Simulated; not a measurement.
# LiPb: a nudged elastic band by PAW and LAPW

How high is the barrier in LiPb when atoms 1 slide by one cell vector c? Run with PAW and LAPW; the cell is small, so the move is collective. Both runs start alike, so that frozen cores can be judged against all electrons.

Program: an electronic-structure code. Level of theory: DFT PBE, scalar-relativistic. These are calculated values, not measurements.

### 1 The starting structure

The cell holds 2 atoms (LiPb): a = 3.542 Å, b = 3.542 Å, c = 3.542 Å, α = 89.50°, β = 89.50°, γ = 89.50°.

Structure file:

```
CELL_PARAMETERS angstrom
2.49350 1.43962 2.06267
-2.49350 1.43962 2.06267
0.00000 -2.87925 2.06267
ATOMIC_POSITIONS crystal
Li 0.50000 0.50000 0.50000
Pb 0.00000 0.00000 0.00000
```

The cell comes from a crystallographic database entry that wasn't checked; take it as a given geometry, which may be far from equilibrium.

### 2 Frozen-core PAW

input.yaml

```yaml
crystal:
  lattice:
    - [2.4935, 1.4396228962, 2.0626666667]
    - [-2.4935, 1.4396228962, 2.0626666667]
    - [0.0, -2.8792457924, 2.0626666667]
  atoms:
    - { symbol: Li, position: [0.5, 0.5, 0.5] }
    - { symbol: Pb, position: [0.0, 0.0, 0.0] }
kpoints:
  mp_grid: { grid: [6, 6, 6] }
scf:
  occupations: { method: fermi_dirac, width: 0.05 }
hamiltonian:
  xc: pbe
  pseudopotentials: { kind: paw }
output:
  forces: true
neb:
  images: 3
  f_tol: 0.05
  max_iterations: 40
  relax_end_points: true
  final_atoms:
    - { symbol: Li, position: [0.5, 0.5, 1.5] }
    - { symbol: Pb, position: [0.0, 0.0, 0.0] }
```

Launch:

```
> dft run input.yaml --threads 4 --pin off --max-ram 4096MiB --backend cpu --events-out ev --progress --plain --runs-dir out
```

The log of the run (excerpt; [...] marks lines left out):

```text
Warning: neb: disabling space-group detection — the band's intermediate images generally break the endpoint symmetry, so no spatial operation reduces the k-mesh or symmetrises the density, except that a semilocal band can use its path's symmetry ahead of convergence; time reversal is [...]
Warning: between the path's two end points as given, atom 0 moves 3.542 Å, but a periodic copy of its final position lies 0.000 Å from its initial position (atoms with a nearer copy: 1). The path is placed between the positions as given. If the final geometry was wrapped back into the [...]
Pseudopotentials: kind: paw
Pseudopotential: Li, paw, valence charge 3, recommended cutoff 420 eV (normal)
Pseudopotential: Pb, paw, valence charge 14, recommended cutoff 420 eV (normal)
Functional definition: PBE
[...]
parallel-image band execution: 3 concurrent image workers
NEB image 0
Crystal: 2 atoms, lattice volume = 44.426 Å³
Basis set: ecut = 420 eV, 871 PW (Γ), exchange–correlation on 48×48×48 points (8 copies of the dense FFT grid, shifted against one another)
Bands: 13, of which v1, the nominal top of the filled ones, is band 9 counted from 1 (8 counted from 0)
Symmetry: 1 space group operations
k-points: 112 of 216 (time reversal used)
[...]
SCF iter   1: F=—  HF=-12111.681389 eV  |F-HF|=—  |Δ(HF+E_count)|=         —  Δρ=5.24e-4  dr2=1.25e-4  ethr=1.77e-3  ⟨swp⟩=6.1  Hψ=8397  notcnv=0
[...]
NSCF: frozen V_eff on 112 k-points
NEB image 4
[...]
SCF iter   3: F=—  HF=-12111.680733 eV  |F-HF|=—  |Δ(HF+E_count)|=   2.72e-5  Δρ=1.37e-4  dr2=4.63e-6  ethr=3.22e-7  ⟨swp⟩=2.0  Hψ=2074  notcnv=0
[...]
NSCF: frozen V_eff on 112 k-points
NEB end point (image 0): max|allowed force component| = 2.945e-7 eV/Å (the criterion of neb.relax_end_points is 1.000e-2)
NEB end point (image 4): max|allowed force component| = 3.445e-7 eV/Å (the criterion of neb.relax_end_points is 1.000e-2)
NEB image 0, for its relaxation
[...]
NEB image 0, for its relaxation
[...]
NEB image 0, for its relaxation
[...]
NEB image 0, for its relaxation
[...]
NEB image 0, for its relaxation
[...]
NEB image 0, for its relaxation
[...]
NEB image 0, for its relaxation
[...]
NEB image 0, for its relaxation
[...]
NEB image 0
[...]
NSCF: frozen V_eff on 112 k-points
NEB end point (image 0): relaxed in 42 SCF iterations, 0.000000 eV lower, largest move of an atom 0.000 Å; tested for a saddle point, 0 escaped on the way
NEB image 4, for its relaxation
[...]
NEB image 4, for its relaxation
[...]
NEB image 4, for its relaxation
[...]
NEB image 4, for its relaxation
[...]
NEB image 4, for its relaxation
[...]
NEB image 4, for its relaxation
[...]
NEB image 4, for its relaxation
[...]
NEB image 4, for its relaxation
[...]
NEB image 4
[...]
NSCF: frozen V_eff on 112 k-points
NEB end point (image 4): relaxed in 42 SCF iterations, 0.000000 eV lower, largest move of an atom 0.000 Å; tested for a saddle point, 0 escaped on the way
NEB image 1
Symmetry: 2 space group operations
[...]
[...]
```

### 3 More of the same log: atoms 1 slide by one cell vector c

The log, continued (excerpt; [...] marks lines left out):

```text
[...]
NEB image 2
[...]
NEB image 3
[...]
NEB iter   1: max|band force component| = 4.576e-2 eV/Å  barrier→ = 1.1018 eV  barrier← = 1.1018 eV  CI = image 2  Δτ_max = 0.0000 Å  (34 SCF iters)
[...]
NEB iter   2: max|band force component| = 4.576e-2 eV/Å  barrier→ = 1.1018 eV  barrier← = 1.1018 eV  CI = image 2  Δτ_max = 0.0000 Å  (92 SCF iters)
SCF converged after 2 iterations
Free energy (F): -12110.578975 eV
[...]
E sigma→0 (E₀):  -12110.574725 eV
Entropy (-TS):   -0.008500 eV (-4.250 meV/atom)
Fermi energy:    7.976230 eV
[...]
--- Forces (eV/Å), atoms counted from 1 ---
  atom   1  Li     0.00000000    -0.00000001    -0.00000000
  atom   2  Pb     0.00000000     0.00000002    -0.00000003
[...]
--- Band table (eV; the first three rows and the last of 112) ---
[...]
  backward barrier = 1.101766 eV
  lagrangian_above_aufbau_ev (what the smearing adds, to first order; not taken off the barriers): saddle image -0.004359 eV, end points -0.005665 and -0.005665 eV
  climbing image's point = a first-order saddle point (lowest curvatures found: -4.10 and 13.29 eV/Å²)
  energies are F+E_penalty+E_count in eV, relative to image 0
  image     s (Å)  Δ vs image 0  max|band force component| (eV/Å)
      0    0.0000      0.000000                                 —
      1    0.6261      0.500632                          4.576e-2
  *   2    1.2522      1.101766                          1.650e-8
      3    1.8783      0.500632                          4.576e-2
      4    2.5045      0.000000                                 —
  saddle-point geometry (image 2):
  cell:  # Å, volume = 44.4261 Å³
    - [2.4935, 1.4396228962, 2.0626666667]
    - [-2.4935, 1.4396228962, 2.0626666667]
    - [0.0, -2.8792457924, 2.0626666667]
  atoms:
    - { symbol: Li, position: [0.4999999999999999, 0.4999999999999999, 1.0] }
    - { symbol: Pb, position: [0.0, 0.0, 0.0] }
```

It took 57 s on 4 threads of Arm Neoverse V1, shared host; peak memory 0.68 GiB.

### 4 The band, image by image

Images 0 and 4 are the ends. Energies count from image 0; the path length is the program's own measure over all atoms.

```tsv
image	path (Å)	energy (eV)	Li1 x y z (Å)	Pb2 x y z (Å)	band force (eV/Å)
0	0.000	0.0000	0.00 0.00 3.09	0.00 0.00 0.00	-
1	0.626	0.5006	0.00 -0.72 3.61	0.00 0.00 0.00	0.046
2*	1.252	1.1018	0.00 -1.44 4.13	0.00 0.00 0.00	0.000
3	1.878	0.5006	0.00 -2.16 4.64	0.00 0.00 0.00	0.046
4	2.504	0.0000	0.00 -2.88 5.16	0.00 0.00 0.00	-
```

The star marks the climbing image.

image, energy (eV) and a bar:
```
        0      0.000 
        1      0.501 ##############
        2      1.102 ##############################
        3      0.501 ##############
        4      0.000
```

Positions of all images (Å):

```xyz
2
Lattice="2.494 1.440 2.063 -2.494 1.440 2.063 0.000 -2.879 2.063" Properties=species:S:1:pos:R:3 pbc="T T T" image=0 dE=0.0000
Li    0.000    0.000    3.094
Pb    0.000    0.000    0.000
2
Lattice="2.494 1.440 2.063 -2.494 1.440 2.063 0.000 -2.879 2.063" Properties=species:S:1:pos:R:3 pbc="T T T" image=1 dE=0.5006
Li    0.000   -0.720    3.610
Pb    0.000    0.000    0.000
2
Lattice="2.494 1.440 2.063 -2.494 1.440 2.063 0.000 -2.879 2.063" Properties=species:S:1:pos:R:3 pbc="T T T" image=2 dE=1.1018
Li    0.000   -1.440    4.125
Pb    0.000    0.000    0.000
2
Lattice="2.494 1.440 2.063 -2.494 1.440 2.063 0.000 -2.879 2.063" Properties=species:S:1:pos:R:3 pbc="T T T" image=3 dE=0.5006
Li    0.000   -2.159    4.641
Pb    0.000    0.000    0.000
2
Lattice="2.494 1.440 2.063 -2.494 1.440 2.063 0.000 -2.879 2.063" Properties=species:S:1:pos:R:3 pbc="T T T" image=4 dE=0.0000
Li    0.000   -2.879    5.157
Pb    0.000    0.000    0.000
```

### 5 LAPW, all electrons

Changes to input.yaml since step 2:

```diff
@@ -14,3 +14,3 @@
   xc: pbe
-  pseudopotentials: { kind: paw }
+  pseudopotentials: { kind: all_electron, lapw: { basis_error: 0.001 } }
 output:
```

Launch:

```
> dft run input.yaml --threads 4 --pin off --max-ram 4096MiB --backend cpu --events-out ev --progress --plain --runs-dir out
```

The log of the run (excerpt; [...] marks lines left out):

```text
Warning: neb: disabling space-group detection — the band's intermediate images generally break the endpoint symmetry, so no spatial operation reduces the k-mesh or symmetrises the density, except that a semilocal band can use its path's symmetry ahead of convergence; time reversal is [...]
Warning: between the path's two end points as given, atom 0 moves 3.542 Å, but a periodic copy of its final position lies 0.000 Å from its initial position (atoms with a nearer copy: 1). The path is placed between the positions as given. If the final geometry was wrapped back into the [...]
LAPW: plane waves up to 6.517 Å⁻¹, error target 1.0e-3 eV per atom; small_component_spin mean_spin; Li in spheres of 1.249 Å, 3 of its electrons in bands, Dirac shells []; Pb in spheres of 1.718 Å, 36 of its electrons in bands, Dirac shells []
[...]
Pseudopotentials: kind: all_electron
Pseudopotential: Li, LAPW, valence charge 3, Koelling and Harmon's equation, gaussian nucleus
Pseudopotential: Pb, LAPW, valence charge 36, Koelling and Harmon's equation, gaussian nucleus
Functional definition: PBE
[...]
parallel-image band execution: 3 concurrent image workers
[...]
NEB image 1
Symmetry: 2 space group operations
[...]
the basis was enlarged: its passes take 59.2 KiB over the memory plan, 1 of 1 planned eigensolver slots
[...]
NEB image 2
[...]
the basis was enlarged: its passes take 74.2 KiB over the memory plan, 1 of 1 planned eigensolver slots
[...]
NEB image 3
[...]
the basis was enlarged: its passes take 59.2 KiB over the memory plan, 2 of 2 planned eigensolver slots
[...]
NEB iter   1: max|band force component| = 4.577e-2 eV/Å  barrier→ = 1.1022 eV  barrier← = 1.1022 eV  CI = image 2  Δτ_max = 0.0000 Å  (46 SCF iters)
NEB image 1
[...]
NEB image 2
[...]
NEB image 3
[...]
NEB image 1
NSCF: frozen V_eff on 112 k-points
NEB image 3
NSCF: frozen V_eff on 112 k-points
NEB image 2
NSCF: frozen V_eff on 112 k-points
[...]
NEB image 2, as the band closes
[...]
NEB point 1 about image 2
[...]
NEB point 2 about image 2
[...]
[...]
```

### 6 The log goes on: atoms 1 slide by one cell vector c, LAPW in place of PAW files

Output, continued (excerpt; [...] marks lines left out):

```text
[...]
NEB point 3 about image 2
[...]
NEB point 4 about image 2
the walk goes on from step 1 on a new basis, cutoff 260.9 eV. Why: the LAPW basis doesn't serve this geometry: the muffin-tin spheres of Li and Pb overlap: the atoms stand 2.414 Å apart, and the radii add up to 2.419 Å
parallel-image band execution: 3 concurrent image workers
NEB end point (image 0): relaxed in 58 SCF iterations, 0.000000 eV lower, largest move of an atom 0.000 Å; tested for a saddle point, 0 escaped on the way
NEB end point (image 4): relaxed in 58 SCF iterations, 0.000000 eV lower, largest move of an atom 0.000 Å; tested for a saddle point, 0 escaped on the way
NEB image 0
Basis set: ecut = 260.89256348624144 eV, 443 PW (Γ), exchange–correlation at level 2
[...]
  backward barrier = 1.102197 eV
  lagrangian_above_aufbau_ev (what the smearing adds, to first order; not taken off the barriers): saddle image -0.004344 eV, end points -0.005657 and -0.005657 eV
  climbing image's point = a first-order saddle point (lowest curvatures found: -4.10 and 13.29 eV/Å²)
  energies are F+E_penalty+E_count in eV, relative to image 0
  image     s (Å)  Δ vs image 0  max|band force component| (eV/Å)
      0    0.0000      0.000000                                 —
      1    0.6261      0.500861                          4.577e-2
  *   2    1.2522      1.102197                         9.324e-13
      3    1.8783      0.500861                          4.577e-2
      4    2.5045     -0.000000                                 —
  saddle-point geometry (image 2):
  cell:  # Å, volume = 44.4261 Å³
    - [2.4935, 1.4396228962, 2.0626666667]
    - [-2.4935, 1.4396228962, 2.0626666667]
    - [0.0, -2.8792457924, 2.0626666667]
  atoms:
    - { symbol: Li, position: [0.4999999999999999, 0.4999999999999999, 1.0] }
    - { symbol: Pb, position: [0.0, 0.0, 0.0] }
```

It took 7.5 min on 4 threads of Arm Neoverse V1, shared host; peak memory 1.3 GiB.

### 7 The band, image by image

Images 0 and 4 are the ends. Energies count from image 0; the path length is the program's own measure over all atoms.

```tsv
image	path (Å)	energy (eV)	Li1 x y z (Å)	Pb2 x y z (Å)	band force (eV/Å)
0	0.000	0.0000	0.00 0.00 3.09	0.00 0.00 0.00	-
1	0.626	0.5009	0.00 -0.72 3.61	0.00 0.00 0.00	0.046
2*	1.252	1.1022	0.00 -1.44 4.13	0.00 0.00 0.00	0.000
3	1.878	0.5009	0.00 -2.16 4.64	0.00 0.00 0.00	0.046
4	2.504	0.0000	0.00 -2.88 5.16	0.00 0.00 0.00	-
```

The star marks the climbing image.

image, energy (eV) and a bar:
```
        0      0.000 
        1      0.501 ##############
        2      1.102 ##############################
        3      0.501 ##############
        4      0.000
```

### 8 What came out

| quantity | value |
| --- | --- |
| PAW: barrier forwards | 1.10 eV |
| PAW: barrier backwards | 1.10 eV |
| PAW: second end relative to first | 0.000 eV |
| PAW: highest image | 2 of 0 to 4, climbing |
| PAW: band iterations | 2 |
| LAPW: barrier forwards | 1.10 eV |
| LAPW: barrier backwards | 1.10 eV |
| LAPW: second end relative to first | 0.000 eV |
| LAPW: highest image | 2 of 0 to 4, climbing |
| LAPW: band iterations | 2 |

What this shows: PAW: The top lies 1.10 eV above the first end, or 43 kT at room temperature. The two ends lie within 1 meV of each other. One curvature at the top is negative and the next is not: a first-order saddle point. LAPW: The highest points differ by 0 meV between the methods. Since every periodic image moves, this is not the barrier of a lone defect. LAPW took about 8 times as long as PAW (7.5 min against 57 s, on a shared host and with the outputs that each input asks for).
